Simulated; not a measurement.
# CrAgSe2 (R3m): from the listed cell to zero pressure, part 4 of 4

Where does the pressure of CrAgSe2 (R3m) vanish?

DFT r²SCAN, scalar-relativistic, plane waves, PAW. Earlier steps stand in the parts before.

### 5 A new volume, run 4

The input, input.yaml:

```yaml
crystal:
  lattice:
    - [1.8654441065, 1.0770146571, 7.0291179627]
    - [-1.8654441065, 1.0770146571, 7.0291179627]
    - [0.0, -2.1540293142, 7.0291179627]
  atoms:
    - { symbol: Cr, position: [-0.0047630226, -0.0047630226, -0.0047630226], spin: 3.23 }
    - { symbol: Ag, position: [0.1462670563, 0.1462670563, 0.1462670563] }
    - { symbol: Se, position: [0.2662728277, 0.2662728277, 0.2662728277] }
    - { symbol: Se, position: [0.7292231384, 0.7292231384, 0.7292231384] }
basis:
  ecutwfc: 500
  ecutrho_ratio: 4
kpoints:
  mp_grid: { grid: [10, 10, 10] }
hamiltonian:
  xc: r2scan
scf:
  occupations: { method: gaussian, width: 0.05 }
output:
  forces: true
  stress: true
  eigenvalues: true
  populations: true
magnetization:
  spin_polarized: true
relax:
  f_tol: 0.01
  max_steps: 40
  cell: { stress_tol: 0.1, fix: [volume] }
```

Command:

```
$ dft run input.yaml --threads 8 --pin off --max-ram 22528MiB --backend cpu --events-out ev --progress --plain --runs-dir out
```

Standard output:

```text
Warning: RAYON_NUM_THREADS=8 ignored (pool sized by the plan → 8); use --threads N
basis.fft_grid_basis auto: the FFT boxes are laid along the combinations [[1, 0, -1], [0, 1, -1], [0, 0, 1]] of the cell's own vectors, 3.731, 3.731 and 7.352 Å long. The dense box has 30×30×54 points. Along the cell's own vectors, as sized, it would have 54×54×54, 3.24 times as many. Of the 6 symmetry operations that the crystal satisfies within crystal.symmetry.tolerance (time reversal apart; of a slab, those that keep its plane) the dense box along the cell's own vectors carries 6, and the one as laid loses 4 of those. basis.fft_grid_basis: typed keeps the cell's own vectors: state it where this run's energies or levels are differenced outside the engine with another run's, or held beside a run that keeps those vectors.
Engine: dft, x86_64-unknown-linux-gnu
Pseudopotentials: kind: paw
Pseudopotential: Cr, paw, valence charge 14, recommended cutoff 500 eV (meta_gga), Cr.paw
Pseudopotential: Ag, paw, valence charge 19, recommended cutoff 500 eV (meta_gga), Ag.paw
Pseudopotential: Se, paw, valence charge 16, recommended cutoff 500 eV (meta_gga), Se.paw
Functional definition: r2SCAN
  parameter k0 = 0.174
  parameter k1 = 0.065
  parameter a1 = 4.9479
  exchange = r2scan_x(k0 = k0, k1 = k1, a1 = a1)
  correlation = r2scan_c
Crystal: 4 atoms, lattice volume = 84.734 Å³
Basis set: ecut = 500 eV, 2161 PW (Γ), FFT grids on a1−a3, a2−a3, a3, exchange–correlation on 120×120×216 points (64 copies of the dense FFT grid, shifted against one another)
Bands: 41, of which v1, the nominal top of the filled ones, is band 33 counted from 1 (32 counted from 0)
Symmetry: 6 space group operations
Space group: R3m (ITA 160), of the structure as read, at distance tolerance 4.4e-5 Å
Magnetic group: BNS 160.65 (UNI 1295), of the structure as read, at distance tolerance 4.4e-5 Å
k-points: 116 of 1000 (time reversal used)
Non-local potential: Cr, projectors of the file, l = 0: 3, l = 1: 2, l = 2: 3, l = 3: 1
Non-local potential: Ag, projectors of the file, l = 0: 3, l = 1: 2, l = 2: 2, l = 3: 1
Non-local potential: Se, projectors of the file, l = 0: 2, l = 1: 2, l = 2: 3, l = 3: 1
PAW form: soft (Blöchl's): semilocal exchange-correlation on the pseudo side does not see the compensation charge
PAW frozen core: Cr, regenerated for the run's functional (the file was generated under x = pbe(κ = 0.804, μ = 0.2195149727645171), c = pbe(β = 0.06672455060314922))
PAW frozen core: Ag, regenerated for the run's functional (the file was generated under x = pbe(κ = 0.804, μ = 0.2195149727645171), c = pbe(β = 0.06672455060314922))
PAW frozen core: Se, regenerated for the run's functional (the file was generated under x = pbe(κ = 0.804, μ = 0.2195149727645171), c = pbe(β = 0.06672455060314922))
PAW one-centre angular grid: Cr, 590 points (default); XC on 160 Gauss nodes
PAW one-centre angular grid: Ag, 590 points (default); XC on 160 Gauss nodes
PAW one-centre angular grid: Se, 590 points (default); XC on 160 Gauss nodes
Initial density: superposition of atomic densities (chi_scale 0.1, normalization cell, long waves kept (reshape's long-wave potential 0.11 eV rms))
Starting moments: Σ|m| = 3.23 μB on 1 of 4 sites
Initial wavefunctions: pseudopotential atomic-orbital guess
Functional: x = r2scan, c = r2scan; τ floored in thin density (d = 2e-4 eV/Å³)
SCF iter   1: F=—  HF=-21945.460356 eV  |F-HF|=—  |Δ(HF+E_count)|=         —  Δρ=3.95e-2 (↑3.95e-2 ↓1.86e-2)  dr2=4.40e0  dr2_τ=1.98e-2  dr2_m=3.68e-1  M=3.007 μB ∫|m|=3.627 μB  β_m=1.00  ethr=3.10e-3  ⟨swp⟩=5.7  Hψ=32295  notcnv=0  defer=5
Mixer restart at iter 1: flushing history
preconditioner: auto → Kerker (q_TF=auto, 2.610 Å⁻¹)  [metal: Δε(μ)=0.034 eV  Ē_g=9.045 eV  σ=0.050 eV  W_gap=0.34  n_scr=28 (ndim 8)  ℏωp=21.7 eV  f_vac=0.053  D(μ)=0.14/eV (n_scr^D=0)]
spin=Collinear: Kerker preconditioning applied to the charge; magnetization (m = ρ↑ − ρ↓) channel mixes plain (no charge-response kernel on spin).
SCF iter   2: F=—  HF=-21945.393508 eV  |F-HF|=—  |Δ(HF+E_count)|=   6.68e-2  Δρ=1.44e-2 (↑1.43e-2 ↓1.44e-2)  dr2=2.22e0  dr2_τ=2.97e-3  dr2_m=6.93e-3  M=3.000 μB ∫|m|=3.628 μB  β_m=1.00  ethr=3.10e-3  ⟨swp⟩=2.0  Hψ=16141  notcnv=0  defer=677  κ⁻¹=1.0e0(r=1)
preconditioner: auto → Resta (q_TF=auto, 2.610 Å⁻¹)  ε∞=6.5  [insulator: Δε(μ)=0.270 eV  Ē_g=9.240 eV  σ=0.050 eV  W_gap=1.00  n_scr=28 (ndim 8)  ℏωp=21.7 eV  f_vac=0.052  D(μ)=0.00/eV (n_scr^D=0)  ε∞_Penn≈6.5]
spin=Collinear: Resta preconditioning applied to the charge; magnetization (m = ρ↑ − ρ↓) channel mixes plain (no charge-response kernel on spin).
SCF iter   3: F=—  HF=-21945.180879 eV  |F-HF|=—  |Δ(HF+E_count)|=   2.13e-1  Δρ=9.12e-3 (↑9.12e-3 ↓8.75e-3)  dr2=6.43e-1  dr2_τ=1.91e-3  dr2_m=1.71e-3  M=3.000 μB ∫|m|=3.598 μB  β_m=1.00  ethr=3.10e-3  ⟨swp⟩=2.0  Hψ=10807  notcnv=0  defer=677  κ⁻¹=1.5e-1(r=2)
SCF iter   4: F=—  HF=-21945.181337 eV  |F-HF|=—  |Δ(HF+E_count)|=   4.59e-4  Δρ=6.61e-3 (↑4.34e-3 ↓6.61e-3)  dr2=1.29e-1  dr2_τ=8.98e-4  dr2_m=2.17e-3  M=3.000 μB ∫|m|=3.594 μB  β_m=1.00  ethr=9.89e-4  ⟨swp⟩=2.1  Hψ=13205  notcnv=0  defer=648  κ⁻¹=1.9e-2(r=3)
SCF iter   5: F=—  HF=-21945.229058 eV  |F-HF|=—  |Δ(HF+E_count)|=         —  Δρ=2.64e-3 (↑2.64e-3 ↓1.70e-3)  dr2=2.02e-2  dr2_τ=1.15e-4  dr2_m=7.14e-4  M=3.000 μB ∫|m|=3.591 μB  β_m=1.00  ethr=1.99e-4  ⟨swp⟩=2.0  Hψ=14917  notcnv=0  defer=648
Mixer restart at iter 5: flushing history
SCF iter   6: F=—  HF=-21945.230719 eV  |F-HF|=—  |Δ(HF+E_count)|=   1.66e-3  Δρ=1.72e-3 (↑1.72e-3 ↓1.46e-3)  dr2=1.25e-2  dr2_τ=5.27e-5  dr2_m=4.08e-5  M=3.000 μB ∫|m|=3.580 μB  β_m=1.00  ethr=3.10e-5  ⟨swp⟩=2.0  Hψ=10448  notcnv=0  defer=648  κ⁻¹=1.0e0(r=1)
SCF iter   7: F=—  HF=-21945.230988 eV  |F-HF|=—  |Δ(HF+E_count)|=   2.69e-4  Δρ=6.84e-4 (↑6.44e-4 ↓6.84e-4)  dr2=1.11e-3  dr2_τ=1.01e-5  dr2_m=1.44e-4  M=3.000 μB ∫|m|=3.565 μB  β_m=1.00  ethr=1.92e-5  ⟨swp⟩=2.0  Hψ=13957  notcnv=0  defer=648  κ⁻¹=2.3e-2(r=2)
SCF iter   8: F=—  HF=-21945.231417 eV  |F-HF|=—  |Δ(HF+E_count)|=   4.29e-4  Δρ=5.68e-4 (↑5.68e-4 ↓3.61e-4)  dr2=8.38e-4  dr2_τ=8.09e-6  dr2_m=1.64e-5  M=3.000 μB ∫|m|=3.575 μB  β_m=1.00  ethr=1.71e-6  ⟨swp⟩=2.2  Hψ=14479  notcnv=0  defer=647  κ⁻¹=3.1e-3(r=3)
SCF iter   9: F=—  HF=-21945.231495 eV  |F-HF|=—  |Δ(HF+E_count)|=   7.79e-5  Δρ=5.21e-4 (↑5.21e-4 ↓3.52e-4)  dr2=7.51e-4  dr2_τ=7.12e-6  dr2_m=1.18e-5  M=3.000 μB ∫|m|=3.576 μB  β_m=1.00  ethr=1.29e-6  ⟨swp⟩=1.0  Hψ=9520  notcnv=0  defer=647  κ⁻¹=1.1e-4(r=4)
SCF iter  10: F=—  HF=-21945.232092 eV  |F-HF|=—  |Δ(HF+E_count)|=   5.97e-4  Δρ=1.17e-4 (↑1.08e-4 ↓1.17e-4)  dr2=5.20e-5  dr2_τ=6.80e-7  dr2_m=4.88e-7  M=3.000 μB ∫|m|=3.582 μB  β_m=1.00  ethr=1.16e-6  ⟨swp⟩=2.0  Hψ=14180  notcnv=0  defer=647  κ⁻¹=3.4e-6(r=5)
SCF iter  11: F=—  HF=-21945.232063 eV  |F-HF|=—  |Δ(HF+E_count)|=   2.86e-5  Δρ=6.85e-5 (↑5.68e-5 ↓6.85e-5)  dr2=1.15e-5  dr2_τ=2.93e-7  dr2_m=6.18e-7  M=3.000 μB ∫|m|=3.581 μB  β_m=1.00  ethr=8.00e-8  ⟨swp⟩=2.0  Hψ=13394  notcnv=0  defer=647  κ⁻¹=1.9e-6(r=6)
SCF iter  12: F=—  HF=-21945.232062 eV  |F-HF|=—  |Δ(HF+E_count)|=   9.03e-7  Δρ=4.88e-5 (↑4.88e-5 ↓3.31e-5)  dr2=3.92e-6  dr2_τ=5.56e-8  dr2_m=1.24e-7  M=3.000 μB ∫|m|=3.581 μB  β_m=1.00  ethr=1.77e-8  ⟨swp⟩=2.0  Hψ=15196  notcnv=0  defer=647  κ⁻¹=1.9e-6(r=7)
SCF iter  13: F=—  HF=-21945.232073 eV  |F-HF|=—  |Δ(HF+E_count)|=   1.05e-5  Δρ=2.01e-5 (↑1.77e-5 ↓2.01e-5)  dr2=1.33e-6  dr2_τ=1.12e-8  dr2_m=1.86e-8  M=3.000 μB ∫|m|=3.580 μB  β_m=1.00  ethr=6.02e-9  ⟨swp⟩=2.0  Hψ=15196  notcnv=0  defer=647  κ⁻¹=1.9e-6(r=8)
SCF iter  14: F=—  HF=-21945.232074 eV  |F-HF|=—  |Δ(HF+E_count)|=   1.42e-6  Δρ=9.98e-6 (↑9.98e-6 ↓7.26e-6)  dr2=2.15e-7  dr2_τ=2.33e-9  dr2_m=1.98e-8  M=3.000 μB ∫|m|=3.581 μB  β_m=1.00  ethr=2.05e-9  ⟨swp⟩=2.0  Hψ=16819  notcnv=0  defer=647  κ⁻¹=1.9e-6(r=8)
SCF iter  15: F=—  HF=-21945.232074 eV  |F-HF|=—  |Δ(HF+E_count)|=   1.96e-7  Δρ=3.94e-6 (↑3.70e-6 ↓3.94e-6)  dr2=3.59e-8  dr2_τ=3.84e-10  dr2_m=4.35e-9  M=3.000 μB ∫|m|=3.581 μB  β_m=1.00  ethr=3.31e-10  ⟨swp⟩=2.0  Hψ=16808  notcnv=0  defer=647  κ⁻¹=5.5e-6(r=8)
SCF iter  16: F=-21945.232074 eV  HF=-21945.232074 eV  |F-HF|=4.25e-9  |Δ(HF+E_count)|=   2.14e-8  Δρ=2.99e-6 (↑2.99e-6 ↓1.71e-6)  dr2=1.26e-8  dr2_τ=1.82e-10  dr2_m=2.28e-9  M=3.000 μB ∫|m|=3.581 μB  ethr=5.52e-11  ⟨swp⟩=8.0  Hψ=39615  notcnv=0
SCF 1 converged in 16 iterations: F = -21945.232074 eV  dr2 = 1.26e-8
relax step   1: F+E_penalty+E_count = -21945.23207446 eV  Δ(F+E_penalty+E_count) = +0.000e0 eV  max|allowed force component| = 2.570e-2 eV/Å  Δτ_max = 0.0000 Å  P = +0.044 GPa  Ω = 84.734 Å³  fix = [volume]  reactions: volume +0.044 GPa  (16 SCF iters, dr2 threshold 1.00e-7 eV, accepted)
[... 18 lines left out ...]
relax step   2: F+E_penalty+E_count = -21945.23210924 eV  Δ(F+E_penalty+E_count) = -3.478e-5 eV  max|allowed force component| = 2.161e-2 eV/Å  Δτ_max = 0.0041 Å  P = -0.033 GPa  Ω = 84.734 Å³  fix = [volume]  reactions: volume -0.033 GPa  (11 SCF iters, dr2 threshold 4.13e-8 eV, accepted)
[... 13 lines left out ...]
relax step   3: F+E_penalty+E_count = -21945.23215745 eV  Δ(F+E_penalty+E_count) = -4.821e-5 eV  max|allowed force component| = 8.366e-4 eV/Å  Δτ_max = 0.0018 Å  P = +0.000 GPa  Ω = 84.734 Å³  energy of the carried Pulay correction = +7.611e-18 eV  fix = [volume]  reactions: volume +0.000 GPa  (9 SCF iters, dr2 threshold 2.92e-8 eV, accepted)
[... 15 lines left out ...]
relax step   4: F+E_penalty+E_count = -21945.23215955 eV  Δ(F+E_penalty+E_count) = -2.101e-6 eV  max|allowed force component| = 8.361e-4 eV/Å  Δτ_max = 0.0000 Å  P = +0.000 GPa  Ω = 84.734 Å³  fix = [volume]  reactions: volume +0.000 GPa  stress off target by 3.56e-3 GPa on what of the cell is left free  SCF on the basis re-selected at this cell (its energy is not comparable with the rows above)  (10 SCF iters)
basis re-selected at this cell: Δ(F+E_penalty+E_count) = -2.101e-6 eV, ΔP = -0.000 GPa vs the last step (what re-selecting the basis moved, of the pressure what is left beyond the Pulay correction that the steps carried, after the strain that the cell walked since its last selection, with what the two solves' SCF thresholds leave and, on support functions, any second-order correction that the steps lacked; it is no measure of the basis error at this ecutwfc). This SCF's stress stands 3.56e-3 GPa from its target on what of the cell is left free (relax.cell.stress_tol is 1.00e-1 GPa) and its largest allowed force component is 8.36e-4 eV/Å (relax.f_tol is 1.00e-2 eV/Å): within both
SCF converged after 10 iterations
Stability not checked: this state was not tested for a lower state beside it, because the mixer in use, unlike msr1, does not test its closes by its own steps (another_mixer; see scf.mixing.algorithm and scf.lower_state_search)
Magnetization: 3.0000 μB (34.0000 up, 31.0000 down)
Absolute magnetization: 3.5700 μB (∫|ρ↑−ρ↓|, with the PAW one-centre terms)
Spin contamination: 0.1082 ħ² per cell (⟨S²⟩ above its minimum at these occupations)
Per-site moments (μB) at R_I (Å): [(2.9316641386491176, 1.041126087573354), (-0.00992882064663541, 1.0437973173499042), (-0.1112443083468691, 1.041126087573354), (-0.0713003572881132, 1.0644991936337316)]
Free energy (F): -21945.232160 eV
Harris-Foulkes:  -21945.232160 eV  (|F-HF|=1.09e-11)
Internal energy: -21945.232160 eV  (E = F + TS)
E sigma→0 (E₀):  -21945.232160 eV
Fermi energy:    10.643839 eV
--- Per-component energies (eV) ---
  E_band       = -1365.322914
  E_kinetic    = 1108.205947
  E_local      = -9325.183088  (includes V_loc(G=0)·N_el)
  E_nonlocal   = -1023.893478
  E_hartree    = 4386.584261
  E_xc         = -510.885302
  E_vxc        = -671.412185  (∫ρ·V_xc dr)
  E_paw        = -8980.418554  (= ΣΔE_a)
  E_vpaw       = -267.725029  (= ΣTr[D̂ρ^β])
  E_aug_tail   = -0.000133  (compensation charges beyond the density's cutoff)
  E_vtau       = 41.516504  (kinetic-family band-sum trace: ∫τ·v_τ [+ j·A + Jᵃ·Aᵃ] dr)
  E_ewald      = -7595.330634
  E_core_change = -4.311179  (= ΣΔE_core)
  E_smearing   = -0.000000  (= −TS)
  E_closure    = 0.000000  (closes the sum)
  Σ components = -21945.232160   (vs F -21945.232160, Δ=0.00e0)
--- Forces (eV/Å), atoms counted from 1 ---
  atom   1  Cr    -0.00000000    -0.00000000     0.00065096
  atom   2  Ag    -0.00000000    -0.00000000     0.00001908
  atom   3  Se    -0.00000000     0.00000000     0.00016242
  atom   4  Se     0.00000000    -0.00000000    -0.00083728
  max |Σ_I F_I| component: 4.82e-6 eV/Å
--- Stress (GPa, compression-positive) ---
       -0.001521       0.000000       0.000000
        0.000000      -0.001521       0.000000
        0.000000       0.000000       0.003817
  P = ⅓ Tr σ = 0.0003 GPa (0.003 kbar)
--- Band table (eV; the first three rows and the last of 232) ---
  k-point 0 ↑: bands = ["-83.3801", "-65.5980", "-46.0710", "-46.0094", "-46.0094", "-37.9238", "-37.9238", "-37.9206", "-37.9114", "-37.9114", "-37.7848", "-37.7764", "-37.7764", "-37.7459", "-37.7459", "-35.7810", "-35.7755", "-35.7755", "-4.1541", "-2.8169", "4.3091", "5.7791", "6.1412", "6.1412", "6.5240", "6.5240", "7.0733", "7.0733", "8.4814", "8.4814", "8.6163", "9.4737", "10.3567", "10.3567", "12.3385", "12.5754", "12.5754", "15.8067", "17.8594", "18.3150", "18.3150"]
[... 3 lines left out ...]
--- Relaxed structure (3 steps of the walk, 3 accepted, 1 SCFs on fresh bases) ---
  F+E_penalty+E_count = -21945.23215955 eV   max|allowed force component| = 8.361e-4 eV/Å   (the final SCF, on the basis selected at the relaxed cell)
  cell:  # Å, volume = 84.7337 Å³
    - [1.8644374072667003, 1.076433438972637, 7.036710728600681]
    - [-1.8644374072667003, 1.076433438972637, 7.036710728600681]
    - [1.8349849934636151e-19, -2.152866877945274, 7.036710728600681]
  atoms:
    - { symbol: Cr, position: [-0.004765368760009673, -0.004765368760009673, -0.004765368760009673] }
    - { symbol: Ag, position: [0.14629617299320224, 0.14629617299320224, 0.14629617299320224] }
    - { symbol: Se, position: [0.2661636241658644, 0.2661636241658644, 0.2661636241658644] }
    - { symbol: Se, position: [0.729305571400943, 0.729305571400943, 0.729305571400943] }
--- Löwdin populations: 4 sites ---
  site symbol       q [e]    m [muB]
     0     Cr     13.2268     3.2337
     1     Ag     18.4688     0.0057
     2     Se     16.4725    -0.1813
     3     Se     16.6128    -0.1019
  spilling = 0.003372 (of n_electrons = 65.000000)
```

It took 57 s on 8 threads of Intel Xeon 6975P-C (Granite Rapids), shared host; peak memory 1.3 GiB.

Relaxation path:

```csv
step,energy from step 1 (meV/atom),largest force component (eV/Å),pressure (GPa),volume (Å³/atom)
1,0.0,0.026,0.04,21.183
2,0.0,0.022,-0.03,21.183
3,0.0,0.001,0.00,21.183
4,0.0,0.001,0.00,21.183
```

Step 1 is the start. Step 4 repeats the geometry before it on a plane-wave basis chosen anew for the final cell, which leaves the energy as it was.

This gives: volume 21.183 Å³/atom, pressure 0.00 GPa, gap on the mesh 0.58 eV, moments in the atoms' spheres Cr 2.93; Se -0.11, -0.07 μB.

### 6 The runs together

```
run  functional  volume (Å³/atom)  pressure (GPa)  energy from the first of its functional (meV/atom)    k mesh
  1         PBE            21.459            0.00                                                 0.0     6×6×6
  2      r2SCAN            21.459           -0.88                                                 0.0  10×10×10
  3      r2SCAN            21.334           -0.49                                                -0.5  10×10×10
  4      r2SCAN            21.183            0.00                                                -0.8  10×10×10
```

The functional changes along the chain: a cheaper one finds the volume first.

### 7 What came out

This closing draws on all 4 parts. Changes of volume or cell count from the first structure of part 1.

| quantity | value |
| --- | --- |
| volume | 21.183 Å³/atom |
| pressure | 0.00 GPa |
| conventional cell | a = 3.729 Å, b = 3.729 Å, c = 21.110 Å, α = 90.00°, β = 90.00°, γ = 120.00° |
| gap on the mesh | 0.58 eV |
| moments in the spheres | Cr 2.93; Se -0.11, -0.07 μB |

In words: The volume went from 20.77 to 21.18 Å³/atom (+2.0 %), where 0.00 GPa is left. Only the order of the starting moments is followed; others weren't tried in this session.

These are semilocal Kohn-Sham gaps, which aren't the measured quantity. Such gaps usually fall short of the measured ones.
